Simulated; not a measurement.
# C₂H₇InSn: one molecule under many settings, part 2 of 2

Gaussian basis; the settings change from run to run. Earlier steps stand in the parts before.

## Step 6: r2SCANh/ANO-RCC-VTZP

Set apart from the defaults: D3(BJ) with three-body dispersion.

in.yaml reads:

```yaml
crystal:
  periodic: [false, false, false]
  atoms:
    - {symbol: C, position_ang: [-1.442100, 1.552412, 0.008153]}
    - {symbol: Sn, position_ang: [-0.677320, -0.426810, 0.370992]}
    - {symbol: C, position_ang: [1.542811, -0.455868, 0.311216]}
    - {symbol: In, position_ang: [0.976117, -1.923768, -1.184848]}
    - {symbol: H, position_ang: [-1.192660, 2.190015, 0.857453]}
    - {symbol: H, position_ang: [-2.524174, 1.522127, -0.117255]}
    - {symbol: H, position_ang: [-0.989180, 1.959760, -0.895289]}
    - {symbol: H, position_ang: [-1.250883, -0.979619, 1.896256]}
    - {symbol: H, position_ang: [2.106716, -0.787884, 1.183212]}
    - {symbol: H, position_ang: [1.994253, 0.449152, -0.102697]}
    - {symbol: H, position_ang: [1.456410, -3.099508, -2.327193]}
basis:
  gaussian: {orbitals: ANO-RCC-VTZP}
hamiltonian: {xc: {name: r2SCANh}, dispersion: d3bjatm}
output: {forces: true}
```

Launch:

```
dft run in.yaml --threads 4 --pin off --events-out ev --progress --plain --max-ram 10444MiB
```

What it wrote:

```text
Functional definition: r2SCANh
  name "r2SCANh"
  cite "Bursch, Neugebauer, Ehlert & Grimme, J. Chem. Phys. 156, 134105 (2022) doi:10.1063/5.0086040"
  cite "Furness, Kaplan, Ning, Perdew & Sun, J. Phys. Chem. Lett. 11, 8208 (2020) doi:10.1021/acs.jpclett.0c02405"
  cite "Furness, Kaplan, Ning, Perdew & Sun, J. Phys. Chem. Lett. 11, 9248 (2020) doi:10.1021/acs.jpclett.0c03077"
  parent r2scan
  parameter a = 0.1
  parameter k0 = 0.174
  parameter k1 = 0.065
  parameter a1 = 4.9479
  exchange = (1 - a)*r2scan_x(k0 = k0, k1 = k1, a1 = a1) + a*exact_x
  correlation = r2scan_c
2187 factors; their error is unknown
mean field evaluation 1: about -330268.8475 eV, gradient 8.4e1 eV
mean field evaluation 2: about -330202.9008 eV, gradient 1.5e2 eV
mean field evaluation 4: about -330285.4974 eV, gradient 1.5e1 eV
mean field evaluation 8: about -330285.9094 eV, gradient 1.9e-1 eV
mean field evaluation 16: about -330285.9976 eV, gradient 3.1e-3 eV
mean field -330285.99755795 eV, -12137.7865343648 hartree, gradient 3.5e-5 eV, S^2 0.000000; 0 other end points of the search recorded, 0 dependent functions left out
the calculation of the forces begins
reference -330285.99759075 eV, -12137.7865355701 hartree; 59, 59 occupied and 235, 235 virtual orbitals, 2187 factors
Total energy: -330286.07252019 eV, -12137.7892891763 hartree
Relativity: scalar
Atom 0 at    -1.442100     1.552412     0.008153 Å, force    -0.043753     0.138157    -0.021833 eV/Å
Atom 1 at    -0.677320    -0.426810     0.370992 Å, force    -0.069644    -0.049232     0.023655 eV/Å
Atom 2 at     1.542811    -0.455868     0.311216 Å, force     0.110185     0.040261     0.045250 eV/Å
Atom 3 at     0.976117    -1.923768    -1.184848 Å, force     0.038507    -0.050047    -0.052913 eV/Å
Atom 4 at    -1.192660     2.190015     0.857453 Å, force    -0.022816    -0.056672    -0.075664 eV/Å
Atom 5 at    -2.524174     1.522127    -0.117255 Å, force     0.101549     0.006804     0.012073 eV/Å
Atom 6 at    -0.989180     1.959760    -0.895289 Å, force    -0.044218    -0.034734     0.085261 eV/Å
Atom 7 at    -1.250883    -0.979619     1.896256 Å, force     0.010278     0.014634    -0.002137 eV/Å
Atom 8 at     2.106716    -0.787884     1.183212 Å, force    -0.040816     0.033790    -0.074348 eV/Å
Atom 9 at     1.994253     0.449152    -0.102697 Å, force    -0.032235    -0.069898     0.033538 eV/Å
Atom 10 at     1.456410    -3.099508    -2.327193 Å, force    -0.007037     0.026936     0.027118 eV/Å
Dipole moment:     0.131619    -0.015748    -0.196366 e Å
```

It took 25 s on 4 threads of Intel Xeon Platinum 8488C, shared host; peak memory 1.9 GiB.

Largest force 0.147 eV/Å, dipole 1.14 D.

## Step 7: PBE0/def2-TZVPP

This run has a grid of angular degree 23, D3(BJ) with three-body dispersion, the search for lower states set to full.

in.yaml, as its differences from that of step 6:

```diff
@@ -15,4 +15,5 @@
 basis:
-  gaussian: {orbitals: ANO-RCC-VTZP}
-hamiltonian: {xc: {name: r2SCANh}, dispersion: d3bjatm}
+  gaussian: {orbitals: def2-TZVPP, final_grid: {core_spheres: 8, valence_spheres: 7, degree: 23}}
+hamiltonian: {xc: {name: PBE0}, dispersion: d3bjatm}
+scf: {lower_state_search: full}
 output: {forces: true}
```

The command is unchanged.

What it wrote:

```text
Functional definition: PBE0
  name "PBE0"
  cite "Adamo & Barone, J. Chem. Phys. 110, 6158 (1999) doi:10.1063/1.478522"
  cite "Perdew, Burke & Ernzerhof, Phys. Rev. Lett. 77, 3865 (1996) doi:10.1103/PhysRevLett.77.3865"
  parent pbe
  parameter a = 0.25
  parameter kappa = 0.804
  parameter beta = 0.06672455060314922
  exchange = (1 - a)*pbe_x(kappa = kappa, mu = beta*pi^2/3) + a*exact_x
  correlation = pbe_c(beta = beta)
1715 factors; their error is unknown
mean field evaluation 1: about -13174.1620 eV, gradient 8.1e1 eV
mean field evaluation 2: about -13122.3173 eV, gradient 1.3e2 eV
mean field evaluation 4: about -13189.7065 eV, gradient 1.1e1 eV
mean field evaluation 8: about -13189.9924 eV, gradient 1.1e-1 eV
mean field evaluation 16: about -13190.1009 eV, gradient 5.7e-3 eV
mean field -13190.10091562 eV, -484.7272680774 hartree, gradient 4.8e-5 eV, S^2 0.000000; 0 other end points of the search recorded, 0 dependent functions left out
the calculation of the forces begins
reference -13190.10096237 eV, -484.7272697954 hartree; 31, 31 occupied and 229, 229 virtual orbitals, 1715 factors
Total energy: -13190.31927916 eV, -484.7352927895 hartree
Atom 0 at    -1.442100     1.552412     0.008153 Å, force    -0.013271     0.037586    -0.006365 eV/Å
Atom 1 at    -0.677320    -0.426810     0.370992 Å, force     0.005039    -0.000271    -0.000447 eV/Å
Atom 2 at     1.542811    -0.455868     0.311216 Å, force     0.016508     0.015570     0.013639 eV/Å
Atom 3 at     0.976117    -1.923768    -1.184848 Å, force     0.001169     0.006266     0.003839 eV/Å
Atom 4 at    -1.192660     2.190015     0.857453 Å, force    -0.004178    -0.022375    -0.023438 eV/Å
Atom 5 at    -2.524174     1.522127    -0.117255 Å, force     0.028217    -0.004730     0.005868 eV/Å
Atom 6 at    -0.989180     1.959760    -0.895289 Å, force    -0.010613    -0.013475     0.023041 eV/Å
Atom 7 at    -1.250883    -0.979619     1.896256 Å, force     0.000591     0.000959    -0.002476 eV/Å
Atom 8 at     2.106716    -0.787884     1.183212 Å, force    -0.013163     0.004849    -0.026072 eV/Å
Atom 9 at     1.994253     0.449152    -0.102697 Å, force    -0.009869    -0.026792     0.008960 eV/Å
Atom 10 at     1.456410    -3.099508    -2.327193 Å, force    -0.000432     0.002412     0.003452 eV/Å
Dipole moment:     0.132852    -0.018164    -0.196377 e Å
```

It took 4 s on 4 threads of Intel Xeon Platinum 8488C, shared host; peak memory 0.85 GiB.

Largest force 0.040 eV/Å, dipole 1.14 D.

## Step 8: RPBE/def2-TZVPD

Options: charge +1, multiplicity 2, a grid of angular degree 11, the search for lower states set to off.

in.yaml, as its differences from that of step 7:

```diff
@@ -15,5 +15,6 @@
 basis:
-  gaussian: {orbitals: def2-TZVPP, final_grid: {core_spheres: 8, valence_spheres: 7, degree: 23}}
-hamiltonian: {xc: {name: PBE0}, dispersion: d3bjatm}
-scf: {lower_state_search: full}
-output: {forces: true}
+  gaussian: {orbitals: def2-TZVPD, final_grid: {core_spheres: 5, valence_spheres: 4, degree: 11}}
+total_charge: 1
+magnetization: {spin_polarized: true, initial_magnetization: 1}
+hamiltonian: {xc: {name: RPBE}}
+scf: {lower_state_search: off}
```

Same command.

What it wrote:

```text
Functional definition: RPBE
  name "RPBE"
  cite "Hammer, Hansen & Nørskov, Phys. Rev. B 59, 7413 (1999) doi:10.1103/PhysRevB.59.7413"
  cite "Perdew, Burke & Ernzerhof, Phys. Rev. Lett. 77, 3865 (1996) doi:10.1103/PhysRevLett.77.3865"
  parameter kappa = 0.804
  parameter beta = 0.06672455060314922
  exchange = rpbe_x(kappa = kappa, mu = beta*pi^2/3)
  correlation = pbe_c(beta = beta)
these checks for a lower state are left out or cut short: stability, starts, cluster_reference, orbital_swaps, neighbouring_geometries, increment
1540 factors; their error is unknown
mean field evaluation 1: about -13154.4693 eV, gradient 8.5e1 eV
mean field evaluation 2: about -12952.3746 eV, gradient 1.6e2 eV
mean field evaluation 4: about -13186.0695 eV, gradient 2.2e1 eV
mean field evaluation 8: about -13189.3256 eV, gradient 6.9e-1 eV
mean field evaluation 16: about -13189.3601 eV, gradient 6.6e-3 eV
mean field -13189.36012134 eV, -484.7000443897 hartree, gradient 6.2e-6 eV, S^2 0.752810; 0 other end points of the search recorded, 0 dependent functions left out
reference -13189.36018342 eV, -484.7000466711 hartree; 31, 30 occupied and 218, 219 virtual orbitals, 1540 factors
Total energy: -13189.36018342 eV, -484.7000466711 hartree
Checks for a lower state left out: stability, starts, cluster_reference, orbital_swaps, neighbouring_geometries, increment
```

Run time: 2.1 s. Hardware: 4 threads of Intel Xeon Platinum 8488C, shared host.

⟨S²⟩ 0.753.

## Step 9: BLYP/x2c-TZVPPall

Set apart from the defaults: unrestricted orbitals, a grid of angular degree 23.

in.yaml, as its differences from that of step 8:

```diff
@@ -15,6 +15,4 @@
 basis:
-  gaussian: {orbitals: def2-TZVPD, final_grid: {core_spheres: 5, valence_spheres: 4, degree: 11}}
-total_charge: 1
-magnetization: {spin_polarized: true, initial_magnetization: 1}
-hamiltonian: {xc: {name: RPBE}}
-scf: {lower_state_search: off}
+  gaussian: {orbitals: x2c-TZVPPall, final_grid: {core_spheres: 8, valence_spheres: 7, degree: 23}}
+magnetization: {spin_polarized: true, initial_magnetization: 0}
+hamiltonian: {xc: {name: BLYP}}
```

The command is unchanged.

What it wrote:

```text
Functional definition: BLYP
  name "BLYP"
  cite "Becke, Phys. Rev. A 38, 3098 (1988) doi:10.1103/PhysRevA.38.3098"
  cite "Lee, Yang & Parr, Phys. Rev. B 37, 785 (1988) doi:10.1103/PhysRevB.37.785"
  parameter beta = 0.0042
  parameter a = 0.04918
  parameter b = 0.132
  parameter c = 0.2533
  parameter d = 0.349
  exchange = b88_x(beta = beta)
  correlation = lyp_c(a = a, b = b, c = c, d = d)
1894 factors; their error is unknown
mean field evaluation 1: about -330277.2451 eV, gradient 7.5e1 eV
mean field evaluation 2: about -330132.8551 eV, gradient 1.3e2 eV
mean field evaluation 4: about -330302.3925 eV, gradient 1.9e1 eV
mean field evaluation 8: about -330304.0739 eV, gradient 4.3e-1 eV
mean field evaluation 16: about -330304.0425 eV, gradient 8.8e-3 eV
mean field -330304.04247892 eV, -12138.4496729789 hartree, gradient 1.8e-5 eV, S^2 0.000000; 1 other end points of the search recorded, 0 dependent functions left out
reference -330304.04287282 eV, -12138.4496874546 hartree; 59, 59 occupied and 221, 221 virtual orbitals, 1894 factors
Total energy: -330304.04287282 eV, -12138.4496874546 hartree
Relativity: scalar
```

Run time: 4.6 s. Hardware: 4 threads of Intel Xeon Platinum 8488C, shared host; peak memory 0.53 GiB.

⟨S²⟩ 0.000.

## Step 10: The runs in one table

| level | charge | multiplicity | geometry | functions | energy (eV) | time |
| --- | --- | --- | --- | --- | --- | --- |
| BHLYP/def2-SVP | 0 | 1 | shaken | 115 | -13180.130 | 1.6 s |
| B3LYP/def2-mTZVPP | 0 | 1 | shaken | 145 | -13193.764 | 6.5 s |
| B97M-V/def2-mTZVP | 1 | 2 | relaxed | 131 | -13184.943 | 10 s |
| BLYP/def2-SVP | 0 | 1 | relaxed | 115 | -13185.696 | 1 s |
| r2SCANh/ANO-RCC-VTZP | 0 | 1 | relaxed | 294 | -330286.073 | 25 s |
| PBE0/def2-TZVPP | 0 | 1 | relaxed | 260 | -13190.319 | 4 s |
| RPBE/def2-TZVPD | 1 | 2 | relaxed | 249 | -13189.360 | 2.1 s |
| BLYP/x2c-TZVPPall | 0 | 1 | relaxed | 280 | -330304.043 | 4.6 s |

## Step 11: Outcome

This closing draws on all 2 parts.

| quantity | value |
| --- | --- |
| runs | 8 |
| quickest | BLYP/def2-SVP, 1 s |
| slowest | r2SCANh/ANO-RCC-VTZP, 25 s |
| spread of total energies, same state and geometry | 317118.3 eV |
| dipole, same state and geometry | 1.14 to 1.14 D |

What this shows: Run time spans a factor of 25, from BLYP/def2-SVP to r2SCANh/ANO-RCC-VTZP. The jobs differ in tasks and options as well as level. Total energies at one charge and spin differ by 317118 eV between levels, so only differences within one level mean anything. Some of these runs are scalar-relativistic and others not, which shifts the totals of all-electron atoms past neon by several eV an atom and more; core potentials, where a basis has them, take the core out of the total altogether. At the PBE0-D4/def2-TZVP geometry and in the same state, the sound runs without point charges leave forces up to 0.15 eV/Å (r2SCANh/ANO-RCC-VTZP).
